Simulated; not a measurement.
**BGeH (singlet): wave-function methods side by side at distance B2–H3 = 1.628 Å, cc-pVTZ**

How much of the correlation energy of BGeH (singlet) does each wave-function method recover here?

Program: an electronic-structure code, Gaussian basis. Level of theory: cc-pVTZ, core rule «outside noble gas», up to 15 orbitals frozen. These are calculated values, not measurements.

The runs, in order: UHF; CCSD(T) on RHF; CCSD(T) on UHF; BCCD(T) on RHF; CISD; CCSDT(Q) on RHF; CASSCF and NEVPT2, 8 electrons in 9 orbitals.

28 further runs of the same task are left out: 2 for a mislabelled method, 1 for a known fault of the program, 22 that didn't finish, 3 set aside as unsound or not needed.

## (1) The system

The geometry derives from a PBE0/def2-TZVP stationary point (not a proven minimum). One bond is set to the value named and the two fragments are kept rigid. No spin-orbit coupling is included. The filled d shell of Ge may be among the frozen orbitals whatever the setting's name suggests; the logs give the count.

3 atoms, charge 0, spin multiplicity 1.

Atoms are counted from 1 here; the program's logs count them from 0.

Bond lengths: Ge1–B2 1.963 Å.

In the tables R marks a restricted determinant and U an unrestricted one; 'valence' is the active space of 8 electrons in 9 orbitals; energies count from the table's Hartree-Fock row.

## (2) UHF

The input, in.yaml:

```yaml
crystal:
  periodic: [false, false, false]
  atoms:
    - {symbol: Ge, position_ang: [0.000000, 0.000000, 1.851207]}
    - {symbol: B, position_ang: [0.000000, 0.000000, -0.111603]}
    - {symbol: H, position_ang: [0.000000, 0.000000, -1.739603]}
basis:
  gaussian: {orbitals: cc-pVTZ}
magnetization: {spin_polarized: true, initial_magnetization: 0}
hamiltonian: {xc: hf}
output: {orbitals: {seedname: orbitals}}
```

Run with:

```
dft run in.yaml --threads 1 --pin off --events-out ev --progress --plain --max-ram 2393MiB
```

Log:

```text
Functional definition: HF
  name "HF"
  cite "Fock, Z. Phys. 61, 126 (1930) doi:10.1007/BF01340294"
  parent pbe
  exchange = exact_x
  correlation = 0
780 factors; their error is unknown
mean field evaluation 1: about -57155.8467 eV, gradient 6.4e0 eV
mean field evaluation 2: about -57156.4437 eV, gradient 2.6e0 eV
mean field evaluation 4: about -57156.5655 eV, gradient 3.4e-1 eV
mean field evaluation 8: about -57157.4141 eV, gradient 9.2e-1 eV
mean field evaluation 16: about -57156.6956 eV, gradient 6.5e0 eV
mean field evaluation 32: about -57158.3230 eV, gradient 4.6e-6 eV
mean field evaluation 64: about -57155.8467 eV, gradient 6.4e0 eV
mean field evaluation 96: about -57157.3955 eV, gradient 1.1e0 eV
mean field -57158.32303673 eV, -2100.5296282968 hartree, gradient 2.0e-6 eV, S^2 1.016415; 5 other end points of the search recorded, 0 dependent functions left out
reference -57158.32303673 eV, -2100.5296282968 hartree; 19, 19 occupied and 68, 68 virtual orbitals, 780 factors
Total energy: -57158.32303673 eV, -2100.5296282968 hartree
```

Wall time 6 s (1 thread of Arm Neoverse V2, shared host).

From the report: ⟨S²⟩ of the determinant 1.016 (pure singlet: 0.00). The determinant is far from a pure spin state, so its energy mixes those of several spin states (harmless only where they are near-degenerate, as at dissociation).

The unrestricted solution breaks the spin symmetry, so the restricted determinant is unstable here.

## (3) CCSD(T) on RHF

Edit in.yaml of step 2 so:

```diff
@@ -8,4 +8,4 @@
   gaussian: {orbitals: cc-pVTZ}
-magnetization: {spin_polarized: true, initial_magnetization: 0}
-hamiltonian: {xc: hf}
-output: {orbitals: {seedname: orbitals}}
+magnetization: {spin_polarized: false}
+correlation: {method: ccsd_t, electrons: outside_noble_gas}
+output: {forces: true}
```

Same command.

Log:

```text
Functional definition: HF
  name "HF"
  cite "Fock, Z. Phys. 61, 126 (1930) doi:10.1007/BF01340294"
  parent pbe
  exchange = exact_x
  correlation = 0
542 factors; integrals over basis functions are off by at most 1.3e-3 eV
mean field evaluation 1: about -57156.6479 eV, gradient 8.9e0 eV
mean field evaluation 2: about -57156.6926 eV, gradient 9.0e0 eV
mean field evaluation 4: about -57157.3993 eV, gradient 1.5e0 eV
mean field evaluation 8: about -57157.4160 eV, gradient 8.7e-2 eV
mean field evaluation 16: about -57156.6479 eV, gradient 8.9e0 eV
mean field evaluation 32: about -57157.4161 eV, gradient 2.3e-6 eV
mean field evaluation 64: about -57157.4161 eV, gradient 8.8e-4 eV
mean field -57157.41614769 eV, -2100.4963007396 hartree, gradient 2.6e-6 eV, S^2 0.000000; 3 other end points of the search recorded, 0 dependent functions left out; unrestricted orbitals would lower it
15 core orbitals not correlated: weight in the atoms' cores, before any rotation towards them, 1.000 or more for the frozen orbitals, at most 0.000 for the correlated occupied ones
reference -57157.41614769 eV, -2100.4963007396 hartree; 4, 4 occupied and 68, 68 virtual orbitals, 542 factors
second order -4.67820734 eV of doubles, -0.00000000 eV of singles
cycle   1  -5.22244934 eV  change   -5.4e-1 eV  update   8.7e-2
cycle   2  -5.52070937 eV  change   -3.0e-1 eV  update   3.8e-2
cycle   3  -5.58729869 eV  change   -6.7e-2 eV  update   1.8e-2
cycle   4  -5.59224796 eV  change   -4.9e-3 eV  update   8.2e-3
cycle   5  -5.59454222 eV  change   -2.3e-3 eV  update   5.2e-3
cycle   6  -5.59502367 eV  change   -4.8e-4 eV  update   3.5e-3
cycle   7  -5.59594630 eV  change   -9.2e-4 eV  update   1.8e-3
cycle   8  -5.59676946 eV  change   -8.2e-4 eV  update   7.5e-4
cycle   9  -5.59651405 eV  change    2.6e-4 eV  update   3.0e-4
cycle  10  -5.59650161 eV  change    1.2e-5 eV  update   1.1e-4
cycle  11  -5.59653860 eV  change   -3.7e-5 eV  update   4.4e-5
cycle  12  -5.59653335 eV  change    5.2e-6 eV  update   1.4e-5
cycle  13  -5.59653211 eV  change    1.2e-6 eV  update   5.0e-6
cycle  14  -5.59652689 eV  change    5.2e-6 eV  update   1.8e-6
perturbative correction -0.30402686 eV, -0.0111727811 hartree
the calculation of the forces begins
Total energy: -57163.31670145 eV, -2100.7131420904 hartree
Atom 0 at     0.000000     0.000000     1.851207 Å, force     0.000000     0.000000     0.599757 eV/Å
Atom 1 at     0.000000     0.000000    -0.111603 Å, force    -0.000000    -0.000000    -4.492203 eV/Å
Atom 2 at     0.000000     0.000000    -1.739603 Å, force    -0.000000     0.000000     3.892446 eV/Å
Dipole moment:     0.000000     0.000000     0.048813 e Å
```

Run time: 6 s. Hardware: 1 thread of Arm Neoverse V2, shared host.

From the report: correlation -5.9006 eV; T1 0.019; largest double amplitude 0.15.

## (4) CCSD(T) on UHF

Edit in.yaml of step 3 so:

```diff
@@ -8,3 +8,3 @@
   gaussian: {orbitals: cc-pVTZ}
-magnetization: {spin_polarized: false}
+magnetization: {spin_polarized: true, initial_magnetization: 0}
 correlation: {method: ccsd_t, electrons: outside_noble_gas}
```

Same command.

Log:

```text
Functional definition: HF
  name "HF"
  cite "Fock, Z. Phys. 61, 126 (1930) doi:10.1007/BF01340294"
  parent pbe
  exchange = exact_x
  correlation = 0
542 factors; integrals over basis functions are off by at most 1.3e-3 eV
mean field evaluation 1: about -57156.6984 eV, gradient 6.4e0 eV
mean field evaluation 2: about -57156.6983 eV, gradient 6.4e0 eV
mean field evaluation 4: about -57157.4004 eV, gradient 1.1e0 eV
mean field evaluation 8: about -57157.4161 eV, gradient 1.7e-3 eV
mean field evaluation 16: about -57157.4339 eV, gradient 3.2e-1 eV
mean field evaluation 32: about -57157.9155 eV, gradient 1.1e0 eV
mean field evaluation 64: about -57157.4134 eV, gradient 3.5e-1 eV
mean field evaluation 96: about -57157.4202 eV, gradient 7.7e-3 eV
mean field evaluation 128: about -57157.1826 eV, gradient 5.0e0 eV
mean field evaluation 160: about -57158.3168 eV, gradient 1.6e-1 eV
mean field evaluation 192: about -57158.3135 eV, gradient 7.6e-1 eV
mean field evaluation 224: about -57157.3202 eV, gradient 2.6e0 eV
mean field evaluation 256: about -57155.9584 eV, gradient 2.3e0 eV
mean field evaluation 288: about -57156.0161 eV, gradient 5.3e-1 eV
mean field evaluation 320: about -57156.0326 eV, gradient 8.0e-2 eV
mean field evaluation 352: about -57157.2949 eV, gradient 2.6e0 eV
mean field evaluation 384: about -57156.0327 eV, gradient 1.3e-3 eV
mean field evaluation 416: about -57154.4530 eV, gradient 2.2e-1 eV
mean field evaluation 448: about -57154.4536 eV, gradient 1.2e-3 eV
mean field evaluation 480: about -57157.4161 eV, gradient 3.4e-3 eV
mean field evaluation 512: about -57156.0974 eV, gradient 7.1e-1 eV
mean field evaluation 544: about -57158.3197 eV, gradient 8.7e-2 eV
mean field evaluation 576: about -57158.3237 eV, gradient 5.9e-4 eV
mean field evaluation 608: about -57156.0327 eV, gradient 7.4e-2 eV
mean field evaluation 640: about -57156.3111 eV, gradient 8.5e-1 eV
mean field evaluation 672: about -57156.3605 eV, gradient 2.3e-3 eV
mean field evaluation 704: about -57153.8048 eV, gradient 9.5e0 eV
mean field evaluation 736: about -57153.7893 eV, gradient 2.0e-1 eV
mean field evaluation 768: about -57153.7883 eV, gradient 1.1e-2 eV
mean field -57158.32367947 eV, -2100.5296519172 hartree, gradient 2.6e-6 eV, S^2 1.016415; 19 other end points of the search recorded, 0 dependent functions left out
determinant -57158.32367947 eV, -2100.5296519172 hartree, with singles and doubles -57163.55664292 eV, -2100.7219597769 hartree
determinant -57157.53029694 eV, -2100.5004956469 hartree, with singles and doubles -57163.06845957 eV, -2100.7040193699 hartree
determinant -57156.36050494 eV, -2100.4575065841 hartree, with singles and doubles -57161.51091662 eV, -2100.6467807222 hartree
determinant -57156.14723708 eV, -2100.4496691347 hartree, with singles and doubles -57161.54039662 eV, -2100.6478640920 hartree
determinant -57156.03268375 eV, -2100.4454593775 hartree, with singles and doubles -57161.60825464 eV, -2100.6503578283 hartree
determinant -57158.32367947 eV, -2100.5296519172 hartree, with singles and doubles -57163.45974153 eV, -2100.7183987164 hartree
determinant -57157.53029694 eV, -2100.5004956469 hartree, with singles and doubles -57162.98211610 eV, -2100.7008463059 hartree
determinant -57157.41614769 eV, -2100.4963007395 hartree, with singles and doubles -57163.13227982 eV, -2100.7063647207 hartree
15 core orbitals not correlated: weight in the atoms' cores, before any rotation towards them, 1.000 or more for the frozen orbitals, at most 0.000 for the correlated occupied ones
reference -57158.32367947 eV, -2100.5296519172 hartree; 4, 4 occupied and 68, 68 virtual orbitals, 542 factors
second order -4.28019125 eV of doubles, -0.00000000 eV of singles
cycle   1  -5.13606181 eV  change    2.4e-7 eV  update   5.1e-6
cycle   2  -5.13606206 eV  change   -2.5e-7 eV  update   3.8e-6
cycle   3  -5.13606220 eV  change   -1.3e-7 eV  update   1.8e-6
cycle   4  -5.13606216 eV  change    4.1e-8 eV  update   7.1e-7
cycle   5  -5.13606228 eV  change   -1.3e-7 eV  update   2.5e-7
cycle   6  -5.13606228 eV  change    5.4e-9 eV  update   1.2e-7
perturbative correction -0.29214211 eV, -0.0107360245 hartree
WARN: the results are in doubt because among natural orbitals full CI differs from the method by +0.520 eV
the calculation of the forces begins
Total energy: -57163.75188386 eV, -2100.7291347492 hartree
Atom 0 at     0.000000     0.000000     1.851207 Å, force     0.000000     0.000000     0.228119 eV/Å
Atom 1 at     0.000000     0.000000    -0.111603 Å, force     0.000000    -0.000000    -4.096167 eV/Å
Atom 2 at     0.000000     0.000000    -1.739603 Å, force     0.000000     0.000000     3.868048 eV/Å
Dipole moment:     0.000000     0.000000     0.050816 e Å
In doubt: among natural orbitals full CI differs from the method by +0.520 eV
```

Wall time 44 s (1 thread of Arm Neoverse V2, shared host); peak memory 0.44 GiB.

From the report: ⟨S²⟩ of the determinant 1.016 (pure singlet: 0.00); correlation -5.4282 eV; T1 0.018; largest double amplitude 0.11. The determinant is far from a pure spin state, so its energy mixes those of several spin states (harmless only where they are near-degenerate, as at dissociation). The program marks this result as in doubt; its last lines say why.

[end of part 1 of 2]
